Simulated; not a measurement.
# ZrOs: stress in a strained cell, part 2 of 2

ZrOs is deformed so: zz strain of -2 %. What stress and forces result, by LAPW, PAW and all-electron datasets made for the crystal?

DFT LDA; a database cell (COD). «Crystal datasets» are all-electron PAW datasets made for this crystal.

### Step 5. Datasets made for this crystal

Input file input.yaml:

```yaml
crystal:
  lattice:
    - [3.263, 0.0, 0.0]
    - [0.0, 3.263, 0.0]
    - [0.0, 0.0, 3.19774]
  atoms:
    - { symbol: Zr, position: [0.5, 0.5, 0.5] }
    - { symbol: Os, position: [0.0, 0.0, 0.0] }
kpoints:
  mp_grid: { grid: [13, 13, 13] }
scf:
  occupations: { method: fermi_dirac, width: 0.03 }
hamiltonian:
  xc: lda
  pseudopotentials: { kind: all_electron, datasets: crystal }
output:
  forces: true
  stress: true
  eigenvalues: true
  efg: { contact_densities: true }
```

Launch:

```
> dft run input.yaml --threads 1 --pin off --max-ram 3072MiB --backend cpu --events-out ev --progress --plain --runs-dir out
```

What it wrote:

```text
hamiltonian.pseudopotentials.datasets: crystal makes datasets for this crystal and solves the spheres of its atoms anew in each pass: cutoff 460.0 eV, the density's 1840.0 eV; for an error of 0.50 meV an atom under PBE, 1.0 meV for the cell; an energy difference from a run of another recipe may be off by several times the error for the cell, under r2SCAN by more, where some 0.1 meV an atom stays at smaller errors; Zr in spheres of 1.376 Å, 12 of its electrons in bands; Os in spheres of 1.376 Å, 30 of its electrons in bands
band count auto-derived: 28 (N_el = 42.0; filled up to band 21; 26 by the electrons, moments and atoms)
Zr, Os: output.efg is read without spin–orbit coupling, which moves field gradients at and beside such atoms by some per cent and up to a factor of two; PAW files take it under magnetization.noncollinear and magnetization.spin_orbit
Engine: dft
Pseudopotentials: kind: all_electron
Pseudopotential: Zr, paw, valence charge 12, recommended cutoff 460 eV (normal), Koelling and Harmon's equation, gaussian nucleus
Pseudopotential: Os, paw, valence charge 30, recommended cutoff 460 eV (normal), Koelling and Harmon's equation, gaussian nucleus
Functional definition: SPW92
  exchange = slater_x
  correlation = pw_c
Crystal: 2 atoms, lattice volume = 34.047 Å³
Basis set: ecut = 460 eV, 743 PW (Γ)
Bands: 28, of which v1, the nominal top of the filled ones, is band 21 counted from 1 (20 counted from 0)
Symmetry: 16 space group operations
Space group: P4/mmm (ITA 123), of the structure as read, at distance tolerance 3.2e-5 Å
k-points: 196 of 2197
Non-local potential: Zr, projectors of the file, l = 0: 2, l = 1: 2, l = 2: 2
Non-local potential: Os, projectors of the file, l = 0: 2, l = 1: 2, l = 2: 2, l = 3: 3
PAW form: soft (Blöchl's): semilocal exchange-correlation on the pseudo side does not see the compensation charge
PAW one-centre angular grid: Zr, 590 points (default); XC on its mesh's 1891 points in the sphere
PAW one-centre angular grid: Os, 590 points (default); XC on its mesh's 1817 points in the sphere
Initial density: superposition of atomic densities (neutral atoms: chi_scale 0, normalization atom)
Initial wavefunctions: pseudopotential atomic-orbital guess
Functional: x = slater, c = lda
iter 1 solved again at ethr=1.60e-2 eV; its pass at ethr=1.00e-1 eV (dr2=6.74e0 eV) is discarded
SCF iter   1: F=—  HF=-566983.284613 eV  |F-HF|=—  |Δ(HF+E_count)|=         —  Δρ=1.21e-1  dr2=6.76e0  ethr=1.60e-2  ⟨swp⟩=2.2  Hψ=27816  notcnv=0
preconditioner: auto → Kerker (q_TF=auto, 2.825 Å⁻¹)  [metal: Δε(μ)=0.077 eV  Ē_g=7.633 eV  σ=0.030 eV  W_gap=0.45  n_scr=18 (ndim 8)  ℏωp=22.0 eV  f_vac=0.000  D(μ)=0.51/eV (n_scr^D=0)]
iter 2 solved again at ethr=1.36e-3 eV; its pass at ethr=1.60e-2 eV (dr2=5.73e-1 eV) is discarded
SCF iter   2: F=—  HF=-566982.212050 eV  |F-HF|=—  |Δ(HF+E_count)|=    1.07e0  Δρ=4.22e-2  dr2=5.65e-1  ethr=1.36e-3  ⟨swp⟩=2.6  Hψ=22138  notcnv=0  defer=20
SCF iter   3: F=—  HF=-566981.960366 eV  |F-HF|=—  |Δ(HF+E_count)|=   2.52e-1  Δρ=1.80e-2  dr2=1.19e-1  ethr=1.34e-3  ⟨swp⟩=2.5  Hψ=11096  notcnv=0  defer=2
SCF iter   4: F=—  HF=-566981.960936 eV  |F-HF|=—  |Δ(HF+E_count)|=   5.69e-4  Δρ=1.17e-2  dr2=8.50e-2  ethr=2.84e-4  ⟨swp⟩=3.0  Hψ=15710  notcnv=0  defer=2
SCF iter   5: F=—  HF=-566981.965875 eV  |F-HF|=—  |Δ(HF+E_count)|=   4.94e-3  Δρ=3.86e-3  dr2=4.87e-3  ethr=2.02e-4  ⟨swp⟩=3.0  Hψ=12179  notcnv=0  defer=1
SCF iter   6: F=—  HF=-566981.966944 eV  |F-HF|=—  |Δ(HF+E_count)|=   1.07e-3  Δρ=1.94e-3  dr2=1.95e-3  ethr=1.16e-5  ⟨swp⟩=3.1  Hψ=13936  notcnv=0  defer=1
SCF iter   7: F=—  HF=-566981.968906 eV  |F-HF|=—  |Δ(HF+E_count)|=   1.96e-3  Δρ=4.72e-4  dr2=5.29e-5  ethr=4.64e-6  ⟨swp⟩=3.0  Hψ=13063  notcnv=0  defer=1
SCF iter   8: F=—  HF=-566981.968896 eV  |F-HF|=—  |Δ(HF+E_count)|=   1.05e-5  Δρ=2.77e-4  dr2=3.91e-5  ethr=1.26e-7  ⟨swp⟩=3.0  Hψ=14062  notcnv=0  defer=1
SCF iter   9: F=—  HF=-566981.968890 eV  |F-HF|=—  |Δ(HF+E_count)|=   6.00e-6  Δρ=2.30e-5  dr2=2.23e-7  ethr=9.31e-8  ⟨swp⟩=2.0  Hψ=9636  notcnv=0  defer=1
SCF iter  10: F=—  HF=-566981.968890 eV  |F-HF|=—  |Δ(HF+E_count)|=   9.08e-8  Δρ=1.43e-5  dr2=9.94e-8  ethr=5.30e-10  ⟨swp⟩=3.1  Hψ=10886  notcnv=0  defer=1
SCF iter  11: F=-566981.968890 eV  HF=-566981.968890 eV  |F-HF|=6.17e-9  |Δ(HF+E_count)|=   1.56e-8  Δρ=3.39e-6  dr2=5.65e-9  ethr=2.37e-10  ⟨swp⟩=3.0  Hψ=10405  notcnv=0  defer=1
SCF 1 converged in 11 iterations: F = -566981.968891 eV  dr2 = 5.65e-9
  Residual-converged pass: ⟨swp⟩=3.0  Hψ=11102  notcnv=0  max |occ|·‖R‖ = 5.2e-6 eV (tolerance 5.3e-6 eV)  dr2=5.76e-9  dr2_onsite=2.71e-9  max |Δocc| = 1.5e-10
SCF converged after 11 iterations
Free energy (F): -566981.968891 eV
Harris-Foulkes:  -566981.968891 eV  (|F-HF|=6.17e-9)
Internal energy: -566981.967208 eV  (E = F + TS)
E sigma→0 (E₀):  -566981.968049 eV
Entropy (-TS):   -0.001682 eV (-0.841 meV/atom)
Past the cutoff: the bands carry plane waves up to 1.75 times it, of which those up to 1.5 times it add -0.000550 eV an atom, each by itself; the spheres take 0.000609 eV an atom off the energy for waves past 1.75 times it
By the cutoff:   a pressure is off by up to 0.011 GPa (1.2 times the spheres' own share and the shells' term, over an atom's volume, and 0.004 GPa: a bound that held against runs at twice the plane waves)
Past the cutoffs: a stress includes 0.0069 GPa for waves and charges beyond them, in addition to the slope of what the spheres take
In the spheres:  the bands' charges fall short by 1.2e-6 e at most (sound up to 1e-3)
Fermi energy:    24.010988 eV
--- Per-component energies (eV) ---
  The terms above E_closure are by the made datasets' own strengths, without shells solved beside the bands.
--- Forces (eV/Å), atoms counted from 1 ---
  atom   1  Zr     0.00000000     0.00000000     0.00000000
  atom   2  Os     0.00000000     0.00000000     0.00000000
  max |Σ_I F_I| component: 0.00e0 eV/Å
--- Stress (GPa, compression-positive) ---
       -4.602417       0.000000       0.000000
        0.000000      -4.602417       0.000000
        0.000000       0.000000      -0.248836
  P = ⅓ Tr σ = -3.1512 GPa (-31.512 kbar)
--- PAW observables at the nuclei: V_zz in 10²¹ V/m², potentials from the cell's mean, atoms counted from 1 ---
  atom   1  Zr V_zz =    +0.299246   η = 0.0000   by run symmetry: allowed
            electrostatic potential = -5933.245289 V   contact ρ = 488446.789172 e/Å³
  atom   2  Os V_zz =    -4.565176   η = 0.0000   by run symmetry: allowed
            electrostatic potential = -15455.965893 V   contact ρ = 10266702.267989 e/Å³
--- Band table (eV; the first three rows and the last of 196) ---
  k-point 0: bands = ["-61.9556", "-24.5618", "-22.6221", "-22.6221", "-22.6158", "-22.5768", "-22.5768", "-22.5761", "-22.5235", "-21.3305", "-21.3305", "-21.3037", "-2.4791", "-2.4791", "-2.4427", "15.9467", "18.6335", "18.6768", "22.2369", "22.4401", "22.4401", "25.9905", "26.3004", "29.3117", "29.3117"]
  k-point 1: bands = ["-61.9555", "-24.5604", "-22.6221", "-22.6221", "-22.6159", "-22.5768", "-22.5768", "-22.5761", "-22.5235", "-21.3298", "-21.3298", "-21.3073", "-2.4810", "-2.4779", "-2.4779", "16.0847", "18.6970", "18.7914", "22.2808", "22.4161", "22.4161", "26.0656", "26.1209", "28.7079", "28.7079"]
  k-point 2: bands = ["-61.9550", "-24.5566", "-22.6221", "-22.6221", "-22.6162", "-22.5767", "-22.5767", "-22.5761", "-22.5236", "-21.3280", "-21.3280", "-21.3172", "-2.5855", "-2.4747", "-2.4747", "16.4851", "18.8846", "19.1132", "22.3561", "22.3561", "22.4082", "25.6285", "26.2644", "27.6549", "27.6549"]
  k-point 195: bands = ["-61.9481", "-24.4315", "-22.6234", "-22.6234", "-22.6175", "-22.5761", "-22.5761", "-22.5755", "-22.5224", "-21.3915", "-21.3914", "-21.3872", "-2.9409", "-2.8788", "-2.8769", "20.8683", "21.0270", "21.0783", "21.7877", "21.8144", "21.9190", "24.5771", "24.7208", "28.2533", "29.1507"]
```

Wall time 56 s (1 thread of Arm Neoverse V1, shared host); peak memory 1.2 GiB.

Read from it: pressure -3.15 GPa; no gap; Vzz Zr1 0.30 (η = 0.00), Os2 -4.57 (η = 0.00) (10²¹ V/m²).

### Step 6. Side by side

Stress (GPa, compression positive):

| method | xx | yy | zz | yz | xz | xy |
| --- | --- | --- | --- | --- | --- | --- |
| LAPW | -4.60 | -4.60 | -0.25 | 0.00 | 0.00 | 0.00 |
| PAW | -4.63 | -4.63 | -0.27 | 0.00 | 0.00 | 0.00 |
| crystal datasets | -4.60 | -4.60 | -0.25 | 0.00 | 0.00 | 0.00 |

```
          method  pressure (GPa)  Vzz Zr1 (10²¹ V/m²)  Vzz Os2 (10²¹ V/m²)  SCF cycles, all passes
            LAPW           -3.15                    –                    –                      10
             PAW           -3.17                 0.29                -4.50                       6
crystal datasets           -3.15                 0.30                -4.57                      11
```

### Step 7. Outcome

This closing draws on all 2 parts.

| quantity | value |
| --- | --- |
| pressure | LAPW -3.15, PAW -3.17, crystal datasets -3.15 GPa |
| largest shear or deviatoric stress (LAPW) | 2.90 GPa |

**Reading.** The largest part of the stress beyond the pressure is 2.90 GPa in size, in the zz component; the atoms are carried along and not relaxed. No run of the undeformed cell stands beside it, so the pressure holds what the given cell had before the change. PAW: stress within 0.02 GPa of LAPW. Crystal datasets: stress within 0.01 GPa of LAPW. Spin-orbit coupling is left out, though the cell holds Os; in elements this heavy it can shift bands and gaps by tenths of an eV.
